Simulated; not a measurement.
**Ti2O3: a series of runs**

Runs on Ti2O3, each read by itself: gap and moments.

Computed with an electronic-structure code (DFT PBE+U, scalar-relativistic, plane waves, PAW, unless a step's input says otherwise).

1 further run of the same task is left out (it didn't finish).

## Step 1: Starting point

Symmetry: R-3c, No. 167, trigonal system. The conventional cell has a = 5.149 Å, b = 5.149 Å, c = 13.642 Å, α = 90.00°, β = 90.00°, γ = 120.00°. Ti (site symmetry 3) is surrounded by 6 O at 2.01 to 2.08 Å. Around O (site symmetry 2) lie 4 Ti at 2.01 to 2.08 Å.

Coordinates:

```
CELL_PARAMETERS angstrom
2.57450 1.48639 4.54733
-2.57450 1.48639 4.54733
0.00000 -2.97278 4.54733
ATOMIC_POSITIONS crystal
Ti 0.84500 0.84500 0.84500
Ti 0.65500 0.65500 0.65500
Ti 0.15500 0.15500 0.15500
Ti 0.34500 0.34500 0.34500
O 0.06700 0.43300 0.75000
O 0.75000 0.06700 0.43300
O 0.43300 0.75000 0.06700
O 0.93300 0.56700 0.25000
O 0.25000 0.93300 0.56700
O 0.56700 0.25000 0.93300
```

## Step 2: Relax cell and atoms

Contents of input.yaml:

```yaml
crystal:
  lattice:
    - [2.5745011249, 1.4863889175, 4.54733]
    - [-2.5745011249, 1.4863889175, 4.54733]
    - [0.0, -2.972777835, 4.54733]
  atoms:
    - { symbol: Ti, position: [0.845, 0.845, 0.845], spin: 0.79 }
    - { symbol: Ti, position: [0.655, 0.655, 0.655], spin: 0.79 }
    - { symbol: Ti, position: [0.155, 0.155, 0.155], spin: 0.79 }
    - { symbol: Ti, position: [0.345, 0.345, 0.345], spin: 0.79 }
    - { symbol: O, position: [0.067, 0.433, 0.75] }
    - { symbol: O, position: [0.75, 0.067, 0.433] }
    - { symbol: O, position: [0.433, 0.75, 0.067] }
    - { symbol: O, position: [0.933, 0.567, 0.25] }
    - { symbol: O, position: [0.25, 0.933, 0.567] }
    - { symbol: O, position: [0.567, 0.25, 0.933] }
basis:
  ecutwfc: 420
kpoints:
  mp_grid: { grid: [6, 6, 6] }
hamiltonian:
  xc: pbe
  hubbard: { sites: [{ species: Ti, l: d, u_eff: 4.0 }] }
scf:
  occupations: { method: gaussian, width: 0.1 }
output:
  forces: true
  stress: true
  eigenvalues: true
  populations: true
magnetization:
  spin_polarized: true
relax:
  adjacent_minimum: "off"
  f_tol: 0.05
  max_steps: 80
  cell: { stress_tol: 0.5 }
```

Command:

```bash
> dft run input.yaml --threads 2 --pin off --max-ram 5120MiB --backend cpu --events-out ev --progress --plain --runs-dir out
```

The log of the run:

```text
Warning: RAYON_NUM_THREADS=2 ignored (pool sized by the plan → 2); use --threads N
Ti: projections on atomic orbitals take those of the free atom [Ne] 3s2 3p6 3d2 4s2, of charge +0.00 (hamiltonian.pseudopotentials.projection_atoms); the dataset's partial waves leave at most 4.1e-7 of an orbital's norm unspanned inside its sphere
O: projections on atomic orbitals take those of the free atom [He] 2s2 2p4, of charge +0.00 (hamiltonian.pseudopotentials.projection_atoms); the dataset's partial waves leave at most 1.9e-8 of an orbital's norm unspanned inside its sphere
Engine: dft, x86_64-unknown-linux-gnu
Pseudopotentials: kind: paw
Pseudopotential: Ti, paw, valence charge 12, recommended cutoff 420 eV (normal), Ti.paw
Pseudopotential: O, paw, valence charge 6, recommended cutoff 420 eV (normal), O.paw
Functional definition: PBE
  parameter kappa = 0.804
  parameter beta = 0.06672455060314922
  exchange = pbe_x(kappa = kappa, mu = beta*pi^2/3)
  correlation = pbe_c(beta = beta)
Crystal: 10 atoms, lattice volume = 104.408 Å³
Basis set: ecut = 420 eV, 2019 PW (Γ), exchange–correlation on 80×80×80 points (8 copies of the dense FFT grid, shifted against one another)
Bands: 54, of which v1, the nominal top of the filled ones, is band 42 counted from 1 (41 counted from 0)
Symmetry: 12 space group operations
Space group: R-3c (ITA 167), of the structure as read, at distance tolerance 4.7e-5 Å
Magnetic group: BNS 167.103 (UNI 1333), of the structure as read, at distance tolerance 4.7e-5 Å
k-points: 32 of 216
Non-local potential: Ti, projectors of the file, l = 0: 3, l = 1: 2, l = 2: 3, l = 3: 1
Non-local potential: O, projectors of the file, l = 0: 2, l = 1: 2, l = 2: 1
PAW form: soft (Blöchl's): semilocal exchange-correlation on the pseudo side does not see the compensation charge
PAW one-centre angular grid: Ti, 590 points (default); XC on 64 Gauss nodes
PAW one-centre angular grid: O, 110 points (default); XC on 64 Gauss nodes
Initial density: superposition of atomic densities (chi_scale 0.1, normalization cell, long waves kept (reshape's long-wave potential 0.00 eV rms))
Starting moments: Σ|m| = 3.16 μB on 4 of 10 sites
Initial wavefunctions: pseudopotential atomic-orbital guess
Functional: x = pbe(κ = 0.804, μ = 0.2195149727645171), c = pbe(β = 0.06672455060314922)
SCF iter   1: F=—  HF=-13402.749137 eV  |F-HF|=—  |Δ(HF+E_count)|=         —  Δρ=2.81e-2 (↑2.81e-2 ↓2.81e-2)  dr2=3.20e0  dr2_m=9.00e-2  M=3.158 μB ∫|m|=3.565 μB  β_m=1.00  ethr=3.10e-3  ⟨swp⟩=5.1  Hψ=13130  notcnv=0
preconditioner: auto → Kerker (q_TF=auto, 2.631 Å⁻¹)  [metal: Δε(μ)=0.005 eV  Ē_g=10.333 eV  σ=0.100 eV  W_gap=0.03  n_scr=26 (ndim 8)  ℏωp=26.2 eV  f_vac=0.000  D(μ)=10.31/eV (n_scr^D=132)]
spin=Collinear: Kerker preconditioning applied to the charge; magnetization (m = ρ↑ − ρ↓) channel mixes plain (no charge-response kernel on spin).
SCF iter   2: F=—  HF=-13402.876413 eV  |F-HF|=—  |Δ(HF+E_count)|=   1.27e-1  Δρ=2.43e-2 (↑2.43e-2 ↓1.88e-2)  dr2=1.91e0  dr2_m=7.66e-2  M=3.861 μB ∫|m|=4.245 μB  β_m=1.00  ethr=3.10e-3  ⟨swp⟩=2.0  Hψ=4396  notcnv=0  defer=140
SCF iter   3: F=—  HF=-13402.860506 eV  |F-HF|=—  |Δ(HF+E_count)|=   1.59e-2  Δρ=9.17e-3 (↑9.17e-3 ↓8.07e-3)  dr2=3.18e-1  dr2_m=4.54e-3  M=4.000 μB ∫|m|=4.465 μB  β_m=1.00  ethr=2.27e-3  ⟨swp⟩=2.0  Hψ=5303  notcnv=0  defer=219
SCF iter   4: F=—  HF=-13402.955243 eV  |F-HF|=—  |Δ(HF+E_count)|=   9.47e-2  Δρ=5.01e-3 (↑5.01e-3 ↓4.28e-3)  dr2=7.54e-2  dr2_m=8.56e-4  M=4.000 μB ∫|m|=4.509 μB  β_m=1.00  ethr=3.78e-4  ⟨swp⟩=2.0  Hψ=4828  notcnv=0  defer=224
SCF iter   5: F=—  HF=-13403.036729 eV  |F-HF|=—  |Δ(HF+E_count)|=   8.15e-2  Δρ=2.65e-3 (↑2.65e-3 ↓2.65e-3)  dr2=1.89e-2  dr2_m=4.83e-4  M=4.000 μB ∫|m|=4.539 μB  β_m=1.00  ethr=8.98e-5  ⟨swp⟩=2.0  Hψ=5081  notcnv=0  defer=224
SCF iter   6: F=—  HF=-13403.088854 eV  |F-HF|=—  |Δ(HF+E_count)|=   5.21e-2  Δρ=1.80e-3 (↑1.80e-3 ↓1.44e-3)  dr2=5.77e-3  dr2_m=3.26e-4  M=4.000 μB ∫|m|=4.562 μB  β_m=1.00  ethr=2.24e-5  ⟨swp⟩=2.7  Hψ=6298  notcnv=0  defer=221
SCF iter   7: F=—  HF=-13403.117324 eV  |F-HF|=—  |Δ(HF+E_count)|=   2.85e-2  Δρ=9.02e-4 (↑9.02e-4 ↓3.79e-4)  dr2=7.03e-4  dr2_m=1.71e-4  M=4.000 μB ∫|m|=4.571 μB  β_m=0.30  ethr=6.87e-6  ⟨swp⟩=2.2  Hψ=6225  notcnv=0  defer=231
Mixer restart at iter 7: flushing history
spin-set hold released at iteration 7 (site moments contracting): the magnetisation degrees of freedom join the quasi-Newton model from the next iteration; the mixer history was flushed
SCF iter   8: F=—  HF=-13407.974854 eV  |F-HF|=—  |Δ(HF+E_count)|=         —  Δρ=4.46e-2 (↑4.46e-2 ↓1.01e-3)  dr2=6.40e-1  dr2_m=4.88e-1  M=4.000 μB ∫|m|=4.338 μB  β_m=1.00  ethr=8.37e-7  ⟨swp⟩=2.0  Hψ=4523  notcnv=0  defer=231
Mixer restart at iter 8: flushing history
SCF iter   9: F=—  HF=-13404.463624 eV  |F-HF|=—  |Δ(HF+E_count)|=    3.51e0  Δρ=4.99e-3 (↑4.99e-3 ↓3.58e-3)  dr2=3.62e-2  dr2_m=6.36e-3  M=4.000 μB ∫|m|=4.197 μB  β_m=0.30  ethr=5.95e-5  ⟨swp⟩=3.3  Hψ=8104  notcnv=0  defer=251
SCF iter  10: F=—  HF=-13404.466213 eV  |F-HF|=—  |Δ(HF+E_count)|=   2.59e-3  Δρ=3.87e-3 (↑3.87e-3 ↓2.75e-3)  dr2=2.39e-2  dr2_m=3.82e-3  M=4.000 μB ∫|m|=4.182 μB  β_m=0.65  ethr=4.31e-5  ⟨swp⟩=1.0  Hψ=3939  notcnv=0  defer=251
SCF iter  11: F=—  HF=-13404.469976 eV  |F-HF|=—  |Δ(HF+E_count)|=   3.76e-3  Δρ=6.07e-4 (↑4.81e-4 ↓6.07e-4)  dr2=1.72e-3  dr2_m=6.06e-5  M=4.000 μB ∫|m|=4.134 μB  β_m=0.78  ethr=2.85e-5  ⟨swp⟩=2.1  Hψ=5566  notcnv=0  defer=251
Mixer restart at iter 11: flushing history
SCF iter  12: F=—  HF=-13400.098400 eV  |F-HF|=—  |Δ(HF+E_count)|=         —  Δρ=3.59e-3 (↑3.59e-3 ↓8.22e-4)  dr2=7.61e-3  dr2_m=4.43e-3  M=4.000 μB ∫|m|=4.259 μB  β_m=1.00  ethr=2.05e-6  ⟨swp⟩=3.1  Hψ=7162  notcnv=0  defer=251
Mixer restart at iter 12: flushing history
SCF iter  13: F=—  HF=-13404.470449 eV  |F-HF|=—  |Δ(HF+E_count)|=    4.37e0  Δρ=4.03e-3 (↑4.03e-3 ↓1.42e-3)  dr2=2.45e-2  dr2_m=1.98e-3  M=4.000 μB ∫|m|=4.174 μB  β_m=0.78  ethr=5.95e-5  ⟨swp⟩=2.4  Hψ=5279  notcnv=0  defer=287
SCF iter  14: F=—  HF=-13404.471287 eV  |F-HF|=—  |Δ(HF+E_count)|=   8.38e-4  Δρ=2.13e-3 (↑1.15e-3 ↓2.13e-3)  dr2=7.11e-3  dr2_m=3.87e-4  M=4.000 μB ∫|m|=4.151 μB  β_m=0.68  ethr=2.91e-5  ⟨swp⟩=2.0  Hψ=5502  notcnv=0  defer=287
SCF iter  15: F=—  HF=-13404.469979 eV  |F-HF|=—  |Δ(HF+E_count)|=   1.31e-3  Δρ=7.41e-4 (↑7.41e-4 ↓2.92e-4)  dr2=2.90e-4  dr2_m=2.41e-4  M=4.000 μB ∫|m|=4.143 μB  β_m=0.84  ethr=8.47e-6  ⟨swp⟩=2.0  Hψ=4812  notcnv=0  defer=287
SCF iter  16: F=—  HF=-13404.470301 eV  |F-HF|=—  |Δ(HF+E_count)|=   3.22e-4  Δρ=1.30e-4 (↑1.10e-4 ↓1.30e-4)  dr2=1.60e-5  dr2_m=1.20e-5  M=4.000 μB ∫|m|=4.130 μB  β_m=0.92  ethr=3.45e-7  ⟨swp⟩=2.2  Hψ=4745  notcnv=0  defer=287
SCF iter  17: F=—  HF=-13404.470314 eV  |F-HF|=—  |Δ(HF+E_count)|=   1.27e-5  Δρ=2.35e-5 (↑2.35e-5 ↓1.74e-5)  dr2=2.27e-6  dr2_m=6.98e-8  M=4.000 μB ∫|m|=4.127 μB  β_m=0.94  ethr=1.91e-8  ⟨swp⟩=2.0  Hψ=5212  notcnv=0  defer=287
SCF iter  18: F=—  HF=-13404.470315 eV  |F-HF|=—  |Δ(HF+E_count)|=         —  Δρ=8.51e-6 (↑8.10e-6 ↓8.51e-6)  dr2=6.01e-7  dr2_m=3.90e-9  M=4.000 μB ∫|m|=4.126 μB  β_m=1.00  ethr=2.70e-9  ⟨swp⟩=2.3  Hψ=5238  notcnv=0  defer=287
Mixer restart at iter 18: flushing history
SCF iter  19: F=—  HF=-13402.546854 eV  |F-HF|=—  |Δ(HF+E_count)|=         —  Δρ=4.73e-2 (↑4.73e-2 ↓4.92e-6)  dr2=8.52e-1  dr2_m=5.36e-1  M=4.000 μB ∫|m|=4.409 μB  ethr=5.95e-5  ⟨swp⟩=2.0  Hψ=4826  notcnv=2  defer=291
Mixer restart at iter 19: flushing history
SCF iter  20: F=—  HF=-13404.470315 eV  |F-HF|=—  |Δ(HF+E_count)|=         —  Δρ=8.94e-6 (↑8.20e-6 ↓8.94e-6)  dr2=6.37e-7  dr2_m=3.71e-9  M=4.000 μB ∫|m|=4.126 μB  β_m=0.94  ethr=7.16e-10  ⟨swp⟩=5.6  Hψ=10423  notcnv=0  defer=211
SCF iter  21: F=—  HF=-13404.470315 eV  |F-HF|=—  |Δ(HF+E_count)|=   1.47e-7  Δρ=5.79e-6 (↑5.79e-6 ↓5.10e-6)  dr2=2.44e-7  dr2_m=1.17e-9  M=4.000 μB ∫|m|=4.126 μB  β_m=0.97  ethr=7.16e-10  ⟨swp⟩=2.1  Hψ=5306  notcnv=0  defer=212
SCF iter  22: F=—  HF=-13404.470315 eV  |F-HF|=—  |Δ(HF+E_count)|=   1.02e-7  Δρ=5.63e-6 (↑5.63e-6 ↓5.16e-6)  dr2=1.23e-7  dr2_m=2.65e-10  M=4.000 μB ∫|m|=4.126 μB  β_m=0.83  ethr=2.90e-10  ⟨swp⟩=2.0  Hψ=4777  notcnv=0  defer=212
SCF iter  23: F=-13404.470315 eV  HF=-13404.470315 eV  |F-HF|=1.62e-9  |Δ(HF+E_count)|=   5.58e-9  Δρ=1.25e-6 (↑7.31e-7 ↓1.25e-6)  dr2=3.05e-9  dr2_m=1.04e-10  M=4.000 μB ∫|m|=4.126 μB  ethr=1.19e-10  ⟨swp⟩=10.7  Hψ=15877  notcnv=0
SCF 1 converged in 23 iterations: F = -13404.470315 eV  dr2 = 3.05e-9
relax step   1: F+E_penalty+E_count = -13404.47031499 eV  Δ(F+E_penalty+E_count) = +0.000e0 eV  max|allowed force component| = 2.137e0 eV/Å  Δτ_max = 0.0000 Å  P = +18.738 GPa  Ω = 104.408 Å³  (23 SCF iters, dr2 threshold 1.00e-7 eV, accepted)
[... from here on, the SCF cycles and remarks between the steps are left out ...]
relax step   2: F+E_penalty+E_count = -13405.46358977 eV  Δ(F+E_penalty+E_count) = -9.933e-1 eV  max|allowed force component| = 3.068e-1 eV/Å  Δτ_max = 0.1006 Å  P = +3.543 GPa  Ω = 111.184 Å³  energy of the carried Pulay correction = -2.759e-2 eV  (9 SCF iters, dr2 threshold 1.00e-6 eV, accepted)
relax step   3: F+E_penalty+E_count = -13405.52376284 eV  Δ(F+E_penalty+E_count) = -6.017e-2 eV  max|allowed force component| = 1.655e-1 eV/Å  Δτ_max = 0.0147 Å  P = -0.010 GPa  Ω = 112.818 Å³  energy of the carried Pulay correction = -3.399e-2 eV  (7 SCF iters, dr2 threshold 1.00e-6 eV, accepted)
relax step   4: F+E_penalty+E_count = -13405.52822192 eV  Δ(F+E_penalty+E_count) = -4.459e-3 eV  max|allowed force component| = 1.250e-1 eV/Å  Δτ_max = 0.0044 Å  P = -0.068 GPa  Ω = 112.805 Å³  energy of the carried Pulay correction = -3.394e-2 eV  (5 SCF iters, dr2 threshold 1.00e-6 eV, accepted)
relax step   5: F+E_penalty+E_count = -13405.53207898 eV  Δ(F+E_penalty+E_count) = -3.857e-3 eV  max|allowed force component| = 4.250e-2 eV/Å  Δτ_max = 0.0113 Å  P = +0.027 GPa  Ω = 112.669 Å³  energy of the carried Pulay correction = -3.341e-2 eV  (6 SCF iters, dr2 threshold 9.76e-7 eV, accepted)
relax step   6: F+E_penalty+E_count = -13405.58402117 eV  Δ(F+E_penalty+E_count) = -5.194e-2 eV  max|allowed force component| = 4.253e-2 eV/Å  Δτ_max = 0.0000 Å  P = +0.775 GPa  Ω = 112.669 Å³  stress off target by 8.95e-1 GPa  SCF on the basis re-selected at this cell (its energy is not comparable with the rows above)  (6 SCF iters)
relax step   7: F+E_penalty+E_count = -13405.58365221 eV  Δ(F+E_penalty+E_count) = +3.690e-4 eV  max|allowed force component| = 2.755e-3 eV/Å  Δτ_max = 0.0042 Å  P = +0.031 GPa  Ω = 113.140 Å³  energy of the carried Pulay correction = -1.894e-3 eV  (5 SCF iters, dr2 threshold 1.00e-6 eV, accepted)
relax step   8: F+E_penalty+E_count = -13405.58562230 eV  Δ(F+E_penalty+E_count) = -1.970e-3 eV  max|allowed force component| = 2.879e-3 eV/Å  Δτ_max = 0.0000 Å  P = +0.041 GPa  Ω = 113.140 Å³  stress off target by 6.30e-2 GPa  SCF on the basis re-selected at this cell (its energy is not comparable with the rows above)  (4 SCF iters)
basis re-selected at this cell: Δ(F+E_penalty+E_count) = -1.970e-3 eV, ΔP = +0.010 GPa vs the last step (what re-selecting the basis moved, of the pressure what is left beyond the Pulay correction that the steps carried, after the strain that the cell walked since its last selection, with what the two solves' SCF thresholds leave and, on support functions, any second-order correction that the steps lacked; it is no measure of the basis error at this ecutwfc). This SCF's stress stands 6.30e-2 GPa from its target on what of the cell is left free (relax.cell.stress_tol is 5.00e-1 GPa) and its largest allowed force component is 2.88e-3 eV/Å (relax.f_tol is 5.00e-2 eV/Å): within both
WARN: an SCF from antiferromagnetic starting moments (0.93, -0.93, -0.93, 0.93, 0.00, 0.00, 0.00, 0.00, 0.00, 0.00 Bohr magnetons, atom by atom) was not made, by what the run has read of turns of its moments that order reads lower: the deck asks for what bars it, or types moments that do (magnetization.spin_polarized, in the input reference, names some of the keys), or the run goes by scf.lower_state_search: light, the default, which as a rule tries one only behind a close that has lost an order of both signs, or on which an open d or half-filled 4f shell of a PAW file has lost a moment that was set nearer to Hund's than to what is left; or, under a Hubbard U, one that names an f shell that the input leaves bare beside given moments, or a larger moment for a shell of low spin that is given one. standard, with a start from the atoms, tries one behind each close (in a relaxation, ahead of its steps or at their end). To set out from that order, type those moments (crystal.atoms[].spin; where shells were raised to Hund's moment, beside crystal.symmetry.detect: false) under scf.lower_state_search: light. The bands of the close that named these starting moments, or of the one ahead of a search that led to it (under cold or Methfessel-Paxton smearing those of the Gaussian ahead of it) read a cost of -232.05 meV for the turn to them, carried on from a small turn (-232.05 by the pairs of d shells alone)
SCF converged after 4 iterations
Magnetization: 4.0000 μB (44.0000 up, 40.0000 down)
Absolute magnetization: 4.1858 μB (∫|ρ↑−ρ↓|, with the PAW one-centre terms)
Spin contamination: 0.0137 ħ² per cell (⟨S²⟩ above its minimum at these occupations)
Per-site moments (μB) at R_I (Å): [(0.7342788004774465, 0.8468887739521263), (0.7342788004774451, 0.8468887739521251), (0.7342788004774458, 0.8468887739521253), (0.7342788004774449, 0.8468887739521251), (-0.0077611573790242125, 0.8468887739521255), (-0.007761157379024091, 0.8468887739521253), (-0.007761157379024023, 0.8468887739521251), (-0.007761157379024018, 0.8468887739521251), (-0.007761157379024129, 0.8468887739521251), (-0.007761157379024066, 0.8468887739521251)]
Free energy (F): -13405.585622 eV
Harris-Foulkes:  -13405.585622 eV  (|F-HF|=5.22e-8)
Internal energy: -13405.585622 eV  (E = F + TS)
E sigma→0 (E₀):  -13405.585622 eV
Fermi energy:    12.160013 eV
--- Per-component energies (eV) ---
  E_band       = -713.470970
  E_kinetic    = 2136.247828
  E_local      = -5380.554083  (includes V_loc(G=0)·N_el)
  E_nonlocal   = 315.492823
  E_hartree    = 2080.561886
  E_xc         = -834.654975
  E_vxc        = -1055.199349  (∫ρ·V_xc dr)
  E_hubbard    = 8.495717  (on-site DFT+U / exact-exchange correction)
  E_vhub       = -0.843808  (the Hubbard potential's part of the band-sum identity)
  E_paw        = -5135.268285  (= ΣΔE_a)
  E_vpaw       = -889.756555  (= ΣTr[D̂ρ^β])
  E_aug_tail   = 0.015387  (compensation charges beyond the density's cutoff)
  E_ewald      = -6595.921920
  E_smearing   = -0.000000  (= −TS)
  E_closure    = -0.000000  (closes the sum)
  Σ components = -13405.585622   (vs F -13405.585622, Δ=0.00e0)
--- Forces (eV/Å), atoms counted from 1 ---
  atom   1  Ti     0.00000000    -0.00000000     0.00287871
  atom   2  Ti     0.00000000     0.00000000    -0.00287871
  atom   3  Ti    -0.00000000     0.00000000    -0.00287871
  atom   4  Ti    -0.00000000    -0.00000000     0.00287871
  atom   5  O     -0.00231297    -0.00000000    -0.00000000
  atom   6  O      0.00115649    -0.00200309     0.00000000
  atom   7  O      0.00115649     0.00200309    -0.00000000
  atom   8  O      0.00231297     0.00000000     0.00000000
  atom   9  O     -0.00115649     0.00200309    -0.00000000
  atom  10  O     -0.00115649    -0.00200309     0.00000000
  max |Σ_I F_I| component: 6.29e-18 eV/Å
--- Stress (GPa, compression-positive) ---
        0.062987       0.000000      -0.000000
        0.000000       0.062987       0.000000
       -0.000000       0.000000      -0.001781
  P = ⅓ Tr σ = 0.0414 GPa (0.414 kbar)
--- Band table (eV; the first three rows and the last of 64) ---
  k-point 0 ↑: bands = ["-47.0412", "-47.0116", "-47.0100", "-46.9837", "-23.4914", "-23.4914", "-23.4415", "-23.4415", "-23.3425", "-23.3425", "-23.3046", "-23.3046", "-23.1497", "-23.0559", "-22.8648", "-22.8613", "-8.0842", "-6.8372", "-6.8372", "-6.7243", "-6.6860", "-6.6860", "4.1739", "5.4152", "5.7262", "5.7262", "5.8051", "5.8051", "6.0649", "6.6674", "6.6674", "7.0570", "7.0570", "7.0724", "7.9069", "8.0340", "8.0340", "8.4340", "8.6202", "8.6202", "9.4710", "10.0910", "11.1137", "11.4234", "12.9016", "12.9016", "13.7369", "13.7369", "13.8211", "13.8211", "13.8459", "13.8459", "14.8843", "14.9463"]
[... 3 lines left out ...]
Occupation matrices written to <dir>
--- Relaxed structure (6 steps of the walk, 6 accepted, 2 SCFs on fresh bases) ---
  F+E_penalty+E_count = -13405.58562230 eV   max|allowed force component| = 2.879e-3 eV/Å   (the final SCF, on the basis selected at the relaxed cell)
  cell:  # Å, volume = 113.1398 Å³
    - [2.6565313477542407, 1.5337490887365905, 4.628017856799029]
    - [-2.6565313477542407, 1.5337490887365905, 4.628017856799029]
    - [4.5793428736108026e-33, -3.0674981774731807, 4.628017856799029]
  atoms:
    - { symbol: Ti, position: [0.8541671085675713, 0.8541671085675713, 0.8541671085675713] }
    - { symbol: Ti, position: [0.6458328914324284, 0.6458328914324284, 0.6458328914324285] }
    - { symbol: Ti, position: [0.1458328914324285, 0.1458328914324285, 0.14583289143242853] }
    - { symbol: Ti, position: [0.3541671085675714, 0.3541671085675714, 0.3541671085675714] }
    - { symbol: O, position: [0.05172969958962409, 0.44827030041037585, 0.75] }
    - { symbol: O, position: [0.75, 0.0517296995896242, 0.4482703004103758] }
    - { symbol: O, position: [0.44827030041037574, 0.75, 0.051729699589624256] }
    - { symbol: O, position: [0.9482703004103759, 0.551729699589624, 0.25000000000000006] }
    - { symbol: O, position: [0.24999999999999994, 0.9482703004103759, 0.5517296995896241] }
    - { symbol: O, position: [0.5517296995896241, 0.24999999999999994, 0.9482703004103759] }
--- Löwdin populations: 10 sites ---
  site symbol       q [e]    m [muB]
     0     Ti     10.6354     1.0073
     1     Ti     10.6354     1.0073
     2     Ti     10.6354     1.0073
     3     Ti     10.6354     1.0073
     4      O      6.8493    -0.0102
     5      O      6.8493    -0.0102
     6      O      6.8493    -0.0102
     7      O      6.8493    -0.0102
     8      O      6.8493    -0.0102
     9      O      6.8493    -0.0102
  spilling = 0.004318 (of n_electrons = 84.000000)
```

Caution: the run may have ended on a state that is not the lowest.

It took 3.1 min on 2 threads of Intel Xeon Platinum 8175M at 2.50GHz (Skylake/Cascade Lake), shared host; peak memory 0.83 GiB.

(Part 1 of 2 ends here.)
